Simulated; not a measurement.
# MoH+ (triplet): PBE, BLYP, r2SCAN, B97M-V, PBE0, B3LYP, wB97M-V, B2PLYP over vertical gaps between states, def2-QZVPP

Aim: run MoH+ (triplet) with these functionals over vertical gaps between states, and hold them against the top wave-function level at the same points.

Computed with an electronic-structure code, Gaussian basis. Level: def2-QZVPP, all electrons in the functionals, frozen cores in the correlation of double hybrids and RPA.

Plan: PBE, BLYP, r2SCAN, B97M-V, PBE0, B3LYP, wB97M-V, B2PLYP, at charge 1, triplet; charge 1, singlet; charge 1, quintet.

2 further runs of the same task are left out: 2 set aside as unsound or not needed. Runs told in other sessions of the task aren't counted.

### Step 1. The system

The geometry is a PBE0/def2-TZVP stationary point (not a proven minimum). No spin-orbit coupling is included. Elements past krypton take def2 core potentials.

2 atoms, charge 1, spin multiplicity 3.

Atoms are counted from 1 here; the program's logs count them from 0.

Bond lengths: Mo1–H2 1.657 Å.

No dispersion term is added; B97M-V, wB97M-V hold VV10 nonlocal correlation. B3LYP takes the VWN-RPA correlation.

The geometry shown and the zero of energy belong to the point charge 1, triplet. The yardstick, UCCSD(T), and other wave-function levels (R restricted, U unrestricted, valence and pair active spaces) come from earlier runs.

### Step 2. PBE, charge 1, triplet

The input, in.yaml:

```yaml
crystal:
  periodic: [false, false, false]
  atoms:
    - {symbol: Mo, position_ang: [0.000000, 0.000000, 0.000000]}
    - {symbol: H, position_ang: [0.000000, 0.000000, 1.657400]}
basis:
  gaussian: {orbitals: "def2-QZVPP.json"}
total_charge: 1
magnetization: {spin_polarized: true, initial_magnetization: 2}
hamiltonian: {xc: {name: PBE}}
output: {orbitals: {seedname: orbitals}}
```

Run with:

```
$ dft run in.yaml --threads 2 --pin off --events-out ev --progress --plain --max-ram 24576MiB --backend cuda --devices 0, --max-vram 18GiB
```

What it wrote:

```text
Functional definition: PBE
  name "PBE"
  cite "Perdew, Burke & Ernzerhof, Phys. Rev. Lett. 77, 3865 (1996) doi:10.1103/PhysRevLett.77.3865"
  parent pbe
  parameter kappa = 0.804
  parameter beta = 0.06672455060314922
  exchange = pbe_x(kappa = kappa, mu = beta*pi^2/3)
  correlation = pbe_c(beta = beta)
450 factors; their error is unknown
mean field evaluation 1: about -1854.3076 eV, gradient 3.7e1 eV
mean field evaluation 2: about -1839.6351 eV, gradient 5.9e1 eV
mean field evaluation 4: about -1859.4062 eV, gradient 1.1e1 eV
mean field evaluation 8: about -1859.3808 eV, gradient 9.7e0 eV
mean field evaluation 16: about -1860.9099 eV, gradient 9.1e-2 eV
mean field evaluation 32: about -1860.9210 eV, gradient 1.2e-2 eV
mean field evaluation 64: about -1859.9597 eV, gradient 3.1e-1 eV
mean field evaluation 96: about -1860.8362 eV, gradient 4.8e-1 eV
mean field evaluation 128: about -1860.4923 eV, gradient 3.6e-1 eV
mean field evaluation 160: about -1860.3656 eV, gradient 1.3e0 eV
mean field evaluation 192: about -1856.7492 eV, gradient 1.6e1 eV
mean field evaluation 224: about -1860.9073 eV, gradient 1.5e0 eV
mean field evaluation 256: about -1860.9210 eV, gradient 2.8e-6 eV
mean field -1860.92103508 eV, -68.3875866616 hartree, gradient 2.8e-6 eV, S^2 3.006811; 14 other end points of the search recorded, 0 dependent functions left out
reference -1860.92107102 eV, -68.3875879823 hartree; 8, 6 occupied and 103, 105 virtual orbitals, 450 factors
Total energy: -1860.92107102 eV, -68.3875879823 hartree
```

Run time: 47 s. Hardware: 1 × H100 (card shared with other runs) with 2 threads of AMD EPYC 7R13, shared host; peak host memory 0.79 GiB.

From the report: ⟨S²⟩ of the determinant 3.007 (pure triplet: 2.00). The determinant of PBE (⟨S²⟩ 3.01) is far from a pure spin state, so its energy mixes those of several spin states; that is harmless only where they are near-degenerate.

### Step 3. PBE, charge 1, singlet

Changes to in.yaml since step 2:

```diff
@@ -8,3 +8,3 @@
 total_charge: 1
-magnetization: {spin_polarized: true, initial_magnetization: 2}
+magnetization: {spin_polarized: true, initial_magnetization: 0}
 hamiltonian: {xc: {name: PBE}}
```

Launched as before.

What it wrote, cut to the lines that bear on the results:

```text
Functional definition: PBE
  name "PBE"
  cite "Perdew, Burke & Ernzerhof, Phys. Rev. Lett. 77, 3865 (1996) doi:10.1103/PhysRevLett.77.3865"
  parent pbe
[...]
450 factors; their error is unknown
[...]
mean field -1860.58819754 eV, -68.3753551076 hartree, gradient 1.7e-6 eV, S^2 2.000426; 12 other end points of the search recorded, 0 dependent functions left out
reference -1860.58823240 eV, -68.3753563887 hartree; 7, 7 occupied and 104, 104 virtual orbitals, 450 factors
Total energy: -1860.58823240 eV, -68.3753563887 hartree
```

It took 8 s on 1 × H100 (card shared with other runs) with 2 threads of AMD EPYC 7R13, shared host; peak host memory 0.79 GiB.

From the report: ⟨S²⟩ of the determinant 2.000 (pure singlet: 0.00). The determinant of PBE (⟨S²⟩ 2.00) is far from a pure spin state, so its energy mixes those of several spin states; that is harmless only where they are near-degenerate.

From charge 1, triplet: +32.1 kJ/mol.

### Step 4. PBE, charge 1, quintet

Changes to in.yaml since step 3:

```diff
@@ -8,3 +8,3 @@
 total_charge: 1
-magnetization: {spin_polarized: true, initial_magnetization: 0}
+magnetization: {spin_polarized: true, initial_magnetization: 4}
 hamiltonian: {xc: {name: PBE}}
```

Launched as before.

What it wrote:

```text
Functional definition: PBE
  name "PBE"
  cite "Perdew, Burke & Ernzerhof, Phys. Rev. Lett. 77, 3865 (1996) doi:10.1103/PhysRevLett.77.3865"
  parent pbe
  parameter kappa = 0.804
  parameter beta = 0.06672455060314922
  exchange = pbe_x(kappa = kappa, mu = beta*pi^2/3)
  correlation = pbe_c(beta = beta)
450 factors; their error is unknown
mean field evaluation 1: about -1856.8148 eV, gradient 3.5e1 eV
mean field evaluation 2: about -1847.6484 eV, gradient 5.2e1 eV
mean field evaluation 4: about -1861.7595 eV, gradient 7.1e0 eV
mean field evaluation 8: about -1862.0258 eV, gradient 7.7e-2 eV
mean field evaluation 16: about -1860.7733 eV, gradient 8.5e0 eV
mean field evaluation 32: about -1861.6183 eV, gradient 1.7e0 eV
mean field -1862.02586743 eV, -68.4281885016 hartree, gradient 1.8e-5 eV, S^2 6.021982; 7 other end points of the search recorded, 0 dependent functions left out
reference -1862.02590595 eV, -68.4281899171 hartree; 9, 5 occupied and 102, 106 virtual orbitals, 450 factors
Total energy: -1862.02590595 eV, -68.4281899171 hartree
```

It took 7.5 s on 1 × H100 (card shared with other runs) with 2 threads of AMD EPYC 7R13, shared host; peak host memory 0.78 GiB.

From the report: ⟨S²⟩ of the determinant 6.022 (pure quintet: 6.00).

From charge 1, triplet: -106.6 kJ/mol.

### Step 5. BLYP, charge 1, triplet

Changes to in.yaml since step 4:

```diff
@@ -8,4 +8,3 @@
 total_charge: 1
-magnetization: {spin_polarized: true, initial_magnetization: 4}
-hamiltonian: {xc: {name: PBE}}
-output: {orbitals: {seedname: orbitals}}
+magnetization: {spin_polarized: true, initial_magnetization: 2}
+hamiltonian: {xc: {name: BLYP}}
```

Launched as before.

What it wrote, cut to the lines that bear on the results:

```text
Functional definition: BLYP
  name "BLYP"
  cite "Becke, Phys. Rev. A 38, 3098 (1988) doi:10.1103/PhysRevA.38.3098"
  cite "Lee, Yang & Parr, Phys. Rev. B 37, 785 (1988) doi:10.1103/PhysRevB.37.785"
[...]
450 factors; their error is unknown
[...]
mean field -1859.93857301 eV, -68.3514818464 hartree, gradient 2.0e-6 eV, S^2 3.005024; 10 other end points of the search recorded, 0 dependent functions left out
reference -1859.93881654 eV, -68.3514907960 hartree; 8, 6 occupied and 103, 105 virtual orbitals, 450 factors
Total energy: -1859.93881654 eV, -68.3514907960 hartree
```

It took 25 s on 1 × H100 (card shared with other runs) with 2 threads of AMD EPYC 7R13, shared host; peak host memory 0.79 GiB.

From the report: ⟨S²⟩ of the determinant 3.005 (pure triplet: 2.00). The determinant of BLYP (⟨S²⟩ 3.01) is far from a pure spin state, so its energy mixes those of several spin states; that is harmless only where they are near-degenerate.

### Step 6. BLYP, charge 1, singlet

Changes to in.yaml since step 5:

```diff
@@ -8,3 +8,3 @@
 total_charge: 1
-magnetization: {spin_polarized: true, initial_magnetization: 2}
+magnetization: {spin_polarized: true, initial_magnetization: 0}
 hamiltonian: {xc: {name: BLYP}}
```

The command is unchanged.

What it wrote, cut to the lines that bear on the results:

```text
Functional definition: BLYP
  name "BLYP"
  cite "Becke, Phys. Rev. A 38, 3098 (1988) doi:10.1103/PhysRevA.38.3098"
  cite "Lee, Yang & Parr, Phys. Rev. B 37, 785 (1988) doi:10.1103/PhysRevB.37.785"
[...]
450 factors; their error is unknown
[...]
mean field -1859.66339563 eV, -68.3413692642 hartree, gradient 1.7e-6 eV, S^2 2.000958; 8 other end points of the search recorded, 0 dependent functions left out
reference -1859.66363777 eV, -68.3413781628 hartree; 7, 7 occupied and 104, 104 virtual orbitals, 450 factors
Total energy: -1859.66363777 eV, -68.3413781628 hartree
```

It took 11 s on 1 × H100 (card shared with other runs) with 2 threads of AMD EPYC 7R13, shared host; peak host memory 0.8 GiB.

From the report: ⟨S²⟩ of the determinant 2.001 (pure singlet: 0.00). The determinant of BLYP (⟨S²⟩ 2.00) is far from a pure spin state, so its energy mixes those of several spin states; that is harmless only where they are near-degenerate.

From charge 1, triplet: +26.6 kJ/mol.

### Step 7. BLYP, charge 1, quintet

Changes to in.yaml since step 6:

```diff
@@ -8,3 +8,3 @@
 total_charge: 1
-magnetization: {spin_polarized: true, initial_magnetization: 0}
+magnetization: {spin_polarized: true, initial_magnetization: 4}
 hamiltonian: {xc: {name: BLYP}}
```

Launched as before.

What it wrote, cut to the lines that bear on the results:

```text
Functional definition: BLYP
  name "BLYP"
  cite "Becke, Phys. Rev. A 38, 3098 (1988) doi:10.1103/PhysRevA.38.3098"
  cite "Lee, Yang & Parr, Phys. Rev. B 37, 785 (1988) doi:10.1103/PhysRevB.37.785"
[...]
450 factors; their error is unknown
[...]
mean field -1860.79926963 eV, -68.3831118639 hartree, gradient 2.2e-5 eV, S^2 6.016958; 11 other end points of the search recorded, 0 dependent functions left out
reference -1860.79951534 eV, -68.3831208936 hartree; 9, 5 occupied and 102, 106 virtual orbitals, 450 factors
Total energy: -1860.79951534 eV, -68.3831208936 hartree
```

Run time: 8.5 s. Hardware: 1 × H100 (card shared with other runs) with 2 threads of AMD EPYC 7R13, shared host; peak host memory 0.79 GiB.

From the report: ⟨S²⟩ of the determinant 6.017 (pure quintet: 6.00).

From charge 1, triplet: -83.0 kJ/mol.

### Step 8. r2SCAN, charge 1, triplet

Changes to in.yaml since step 7:

```diff
@@ -8,3 +8,3 @@
 total_charge: 1
-magnetization: {spin_polarized: true, initial_magnetization: 4}
-hamiltonian: {xc: {name: BLYP}}
+magnetization: {spin_polarized: true, initial_magnetization: 2}
+hamiltonian: {xc: {name: r2SCAN}}
```

Launched as before.

What it wrote, cut to the lines that bear on the results:

```text
Functional definition: r2SCAN
  name "r2SCAN"
  cite "Furness, Kaplan, Ning, Perdew & Sun, J. Phys. Chem. Lett. 11, 8208 (2020) doi:10.1021/acs.jpclett.0c02405"
  cite "Furness, Kaplan, Ning, Perdew & Sun, J. Phys. Chem. Lett. 11, 9248 (2020) doi:10.1021/acs.jpclett.0c03077"
  parent r2scan
[...]
450 factors; their error is unknown
[...]
mean field -1861.48533430 eV, -68.4083242753 hartree, gradient 8.4e-6 eV, S^2 3.014479; 14 other end points of the search recorded, 0 dependent functions left out
reference -1861.48534900 eV, -68.4083248155 hartree; 8, 6 occupied and 103, 105 virtual orbitals, 450 factors
Total energy: -1861.48534900 eV, -68.4083248155 hartree
```

It took 10 s on 1 × H100 (card shared with other runs) with 2 threads of AMD EPYC 7R13, shared host; peak host memory 0.81 GiB.

From the report: ⟨S²⟩ of the determinant 3.014 (pure triplet: 2.00). The determinant of r2SCAN (⟨S²⟩ 3.01) is far from a pure spin state, so its energy mixes those of several spin states; that is harmless only where they are near-degenerate.

### Step 9. r2SCAN, charge 1, singlet

Changes to in.yaml since step 8:

```diff
@@ -8,3 +8,3 @@
 total_charge: 1
-magnetization: {spin_polarized: true, initial_magnetization: 2}
+magnetization: {spin_polarized: true, initial_magnetization: 0}
 hamiltonian: {xc: {name: r2SCAN}}
```

Launched as before.

What it wrote, cut to the lines that bear on the results:

```text
Functional definition: r2SCAN
  name "r2SCAN"
  cite "Furness, Kaplan, Ning, Perdew & Sun, J. Phys. Chem. Lett. 11, 8208 (2020) doi:10.1021/acs.jpclett.0c02405"
  cite "Furness, Kaplan, Ning, Perdew & Sun, J. Phys. Chem. Lett. 11, 9248 (2020) doi:10.1021/acs.jpclett.0c03077"
  parent r2scan
[...]
450 factors; their error is unknown
[...]
mean field -1861.16807956 eV, -68.3966653787 hartree, gradient 3.6e-6 eV, S^2 1.999910; 11 other end points of the search recorded, 0 dependent functions left out
reference -1861.16809401 eV, -68.3966659097 hartree; 7, 7 occupied and 104, 104 virtual orbitals, 450 factors
Total energy: -1861.16809401 eV, -68.3966659097 hartree
```

It took 17 s on 1 × H100 (card shared with other runs) with 2 threads of AMD EPYC 7R13, shared host; peak host memory 0.81 GiB.

From the report: ⟨S²⟩ of the determinant 2.000 (pure singlet: 0.00). The determinant of r2SCAN (⟨S²⟩ 2.00) is far from a pure spin state, so its energy mixes those of several spin states; that is harmless only where they are near-degenerate.

From charge 1, triplet: +30.6 kJ/mol.

### Step 10. r2SCAN, charge 1, quintet

Changes to in.yaml since step 9:

```diff
@@ -8,3 +8,3 @@
 total_charge: 1
-magnetization: {spin_polarized: true, initial_magnetization: 0}
+magnetization: {spin_polarized: true, initial_magnetization: 4}
 hamiltonian: {xc: {name: r2SCAN}}
```

The command is unchanged.

What it wrote:

```text
Functional definition: r2SCAN
  name "r2SCAN"
  cite "Furness, Kaplan, Ning, Perdew & Sun, J. Phys. Chem. Lett. 11, 8208 (2020) doi:10.1021/acs.jpclett.0c02405"
  cite "Furness, Kaplan, Ning, Perdew & Sun, J. Phys. Chem. Lett. 11, 9248 (2020) doi:10.1021/acs.jpclett.0c03077"
  parent r2scan
  parameter k0 = 0.174
  parameter k1 = 0.065
  parameter a1 = 4.9479
  exchange = r2scan_x(k0 = k0, k1 = k1, a1 = a1)
  correlation = r2scan_c
450 factors; their error is unknown
mean field evaluation 1: about -1857.9221 eV, gradient 3.4e1 eV
mean field evaluation 2: about -1852.0613 eV, gradient 4.5e1 eV
mean field evaluation 4: about -1862.5052 eV, gradient 5.3e0 eV
mean field evaluation 8: about -1862.6431 eV, gradient 1.1e-1 eV
mean field evaluation 16: about -1862.6434 eV, gradient 7.9e-5 eV
mean field evaluation 32: about -1861.7099 eV, gradient 5.5e-6 eV
mean field -1862.64338423 eV, -68.4508818256 hartree, gradient 2.1e-5 eV, S^2 6.031086; 8 other end points of the search recorded, 0 dependent functions left out
reference -1862.64339969 eV, -68.4508823937 hartree; 9, 5 occupied and 102, 106 virtual orbitals, 450 factors
Total energy: -1862.64339969 eV, -68.4508823937 hartree
```

It took 12 s on 1 × H100 (card shared with other runs) with 2 threads of AMD EPYC 7R13, shared host; peak host memory 0.82 GiB.

From the report: ⟨S²⟩ of the determinant 6.031 (pure quintet: 6.00).

From charge 1, triplet: -111.7 kJ/mol.

### Step 11. B97M-V, charge 1, triplet

Changes to in.yaml since step 10:

```diff
@@ -8,3 +8,3 @@
 total_charge: 1
-magnetization: {spin_polarized: true, initial_magnetization: 4}
-hamiltonian: {xc: {name: r2SCAN}}
+magnetization: {spin_polarized: true, initial_magnetization: 2}
+hamiltonian: {xc: {name: B97M-V}}
```

Same command.

What it wrote, cut to the lines that bear on the results:

```text
Functional definition: B97M-V
  name "B97M-V"
  cite "Mardirossian & Head-Gordon, J. Chem. Phys. 142, 074111 (2015) doi:10.1063/1.4907719"
  cite "Becke, J. Chem. Phys. 107, 8554 (1997) doi:10.1063/1.475007"
  cite "Vydrov & Van Voorhis, J. Chem. Phys. 133, 244103 (2010) doi:10.1063/1.3521275"
  # Of w^i u^j: cxij and so on, Table III.
[...]
  gx(w, u) = cx00 + cx01*u + cx02*u^2 + (cx10 + cx11*u)*w
  gss(w, u) = css00 + css02*u^2 + css10*w + (css32*w^3 + css42*w^4)*u^2
  gos(w, u) = cos00 + cos01*u + cos03*u^3 + cos10*w + cos32*w^3*u^2
[...]
      + integral(e_c_pw_mod_opposite_spin*gos(b97_w_opposite, b97_u_opposite)) + vv10(b, c)
450 factors; their error is unknown
[...]
mean field -1860.71189864 eV, -68.3799010392 hartree, gradient 8.7e-6 eV, S^2 3.008153; 12 other end points of the search recorded, 0 dependent functions left out
reference -1860.71195050 eV, -68.3799029450 hartree; 8, 6 occupied and 103, 105 virtual orbitals, 450 factors
Total energy: -1860.71195050 eV, -68.3799029450 hartree
```

It took 12 s on 1 × H100 (card shared with other runs) with 2 threads of AMD EPYC 7R13, shared host; peak host memory 0.87 GiB.

From the report: ⟨S²⟩ of the determinant 3.008 (pure triplet: 2.00). The determinant of B97M-V (⟨S²⟩ 3.01) is far from a pure spin state, so its energy mixes those of several spin states; that is harmless only where they are near-degenerate.

### Step 12. B97M-V, charge 1, singlet

Changes to in.yaml since step 11:

```diff
@@ -8,3 +8,3 @@
 total_charge: 1
-magnetization: {spin_polarized: true, initial_magnetization: 2}
+magnetization: {spin_polarized: true, initial_magnetization: 0}
 hamiltonian: {xc: {name: B97M-V}}
```

Same command.

What it wrote, cut to the lines that bear on the results:

```text
Functional definition: B97M-V
  name "B97M-V"
  cite "Mardirossian & Head-Gordon, J. Chem. Phys. 142, 074111 (2015) doi:10.1063/1.4907719"
  cite "Becke, J. Chem. Phys. 107, 8554 (1997) doi:10.1063/1.475007"
  cite "Vydrov & Van Voorhis, J. Chem. Phys. 133, 244103 (2010) doi:10.1063/1.3521275"
  # Of w^i u^j: cxij and so on, Table III.
[...]
  gx(w, u) = cx00 + cx01*u + cx02*u^2 + (cx10 + cx11*u)*w
  gss(w, u) = css00 + css02*u^2 + css10*w + (css32*w^3 + css42*w^4)*u^2
  gos(w, u) = cos00 + cos01*u + cos03*u^3 + cos10*w + cos32*w^3*u^2
[...]
      + integral(e_c_pw_mod_opposite_spin*gos(b97_w_opposite, b97_u_opposite)) + vv10(b, c)
450 factors; their error is unknown
[...]
mean field -1860.34874433 eV, -68.3665553645 hartree, gradient 8.9e-6 eV, S^2 1.998925; 5 other end points of the search recorded, 0 dependent functions left out
reference -1860.34879518 eV, -68.3665572330 hartree; 7, 7 occupied and 104, 104 virtual orbitals, 450 factors
Total energy: -1860.34879518 eV, -68.3665572330 hartree
```

Run time: 22 s. Hardware: 1 × H100 (card shared with other runs) with 2 threads of AMD EPYC 7R13, shared host; peak host memory 0.87 GiB.

From the report: ⟨S²⟩ of the determinant 1.999 (pure singlet: 0.00). The determinant of B97M-V (⟨S²⟩ 2.00) is far from a pure spin state, so its energy mixes those of several spin states; that is harmless only where they are near-degenerate.

From charge 1, triplet: +35.0 kJ/mol.

### Step 13. B97M-V, charge 1, quintet

Changes to in.yaml since step 12:

```diff
@@ -8,3 +8,3 @@
 total_charge: 1
-magnetization: {spin_polarized: true, initial_magnetization: 0}
+magnetization: {spin_polarized: true, initial_magnetization: 4}
 hamiltonian: {xc: {name: B97M-V}}
```

Same command.

What it wrote, cut to the lines that bear on the results:

```text
Functional definition: B97M-V
  name "B97M-V"
  cite "Mardirossian & Head-Gordon, J. Chem. Phys. 142, 074111 (2015) doi:10.1063/1.4907719"
  cite "Becke, J. Chem. Phys. 107, 8554 (1997) doi:10.1063/1.475007"
  cite "Vydrov & Van Voorhis, J. Chem. Phys. 133, 244103 (2010) doi:10.1063/1.3521275"
  # Of w^i u^j: cxij and so on, Table III.
[...]
  gx(w, u) = cx00 + cx01*u + cx02*u^2 + (cx10 + cx11*u)*w
  gss(w, u) = css00 + css02*u^2 + css10*w + (css32*w^3 + css42*w^4)*u^2
  gos(w, u) = cos00 + cos01*u + cos03*u^3 + cos10*w + cos32*w^3*u^2
[...]
      + integral(e_c_pw_mod_opposite_spin*gos(b97_w_opposite, b97_u_opposite)) + vv10(b, c)
450 factors; their error is unknown
[...]
mean field -1862.00009876 eV, -68.4272415205 hartree, gradient 2.0e-5 eV, S^2 6.031305; 7 other end points of the search recorded, 0 dependent functions left out
reference -1862.00015348 eV, -68.4272435312 hartree; 9, 5 occupied and 102, 106 virtual orbitals, 450 factors
Total energy: -1862.00015348 eV, -68.4272435312 hartree
```

Run time: 9.5 s. Hardware: 1 × H100 (card shared with other runs) with 2 threads of AMD EPYC 7R13, shared host; peak host memory 0.87 GiB.

From the report: ⟨S²⟩ of the determinant 6.031 (pure quintet: 6.00).

From charge 1, triplet: -124.3 kJ/mol.

### Step 14. PBE0, charge 1, triplet

Changes to in.yaml since step 13:

```diff
@@ -8,3 +8,4 @@
 total_charge: 1
-magnetization: {spin_polarized: true, initial_magnetization: 4}
-hamiltonian: {xc: {name: B97M-V}}
+magnetization: {spin_polarized: true, initial_magnetization: 2}
+hamiltonian: {xc: {name: PBE0}}
+output: {orbitals: {seedname: orbitals}}
```

Launched as before.

What it wrote, cut to the lines that bear on the results:

```text
Functional definition: PBE0
  name "PBE0"
  cite "Adamo & Barone, J. Chem. Phys. 110, 6158 (1999) doi:10.1063/1.478522"
  cite "Perdew, Burke & Ernzerhof, Phys. Rev. Lett. 77, 3865 (1996) doi:10.1103/PhysRevLett.77.3865"
  parent pbe
[...]
512 factors; their error is unknown
[...]
mean field -1860.39083759 eV, -68.3681022634 hartree, gradient 5.6e-6 eV, S^2 3.008939; 11 other end points of the search recorded, 0 dependent functions left out
reference -1860.39086506 eV, -68.3681032728 hartree; 8, 6 occupied and 103, 105 virtual orbitals, 512 factors
Total energy: -1860.39086506 eV, -68.3681032728 hartree
```

Wall time 20 s (1 × H100 (card shared with other runs) with 2 threads of AMD EPYC 7R13, shared host); peak host memory 0.81 GiB.

From the report: ⟨S²⟩ of the determinant 3.009 (pure triplet: 2.00). The determinant of PBE0 (⟨S²⟩ 3.01) is far from a pure spin state, so its energy mixes those of several spin states; that is harmless only where they are near-degenerate.

[end of part 1 of 2]
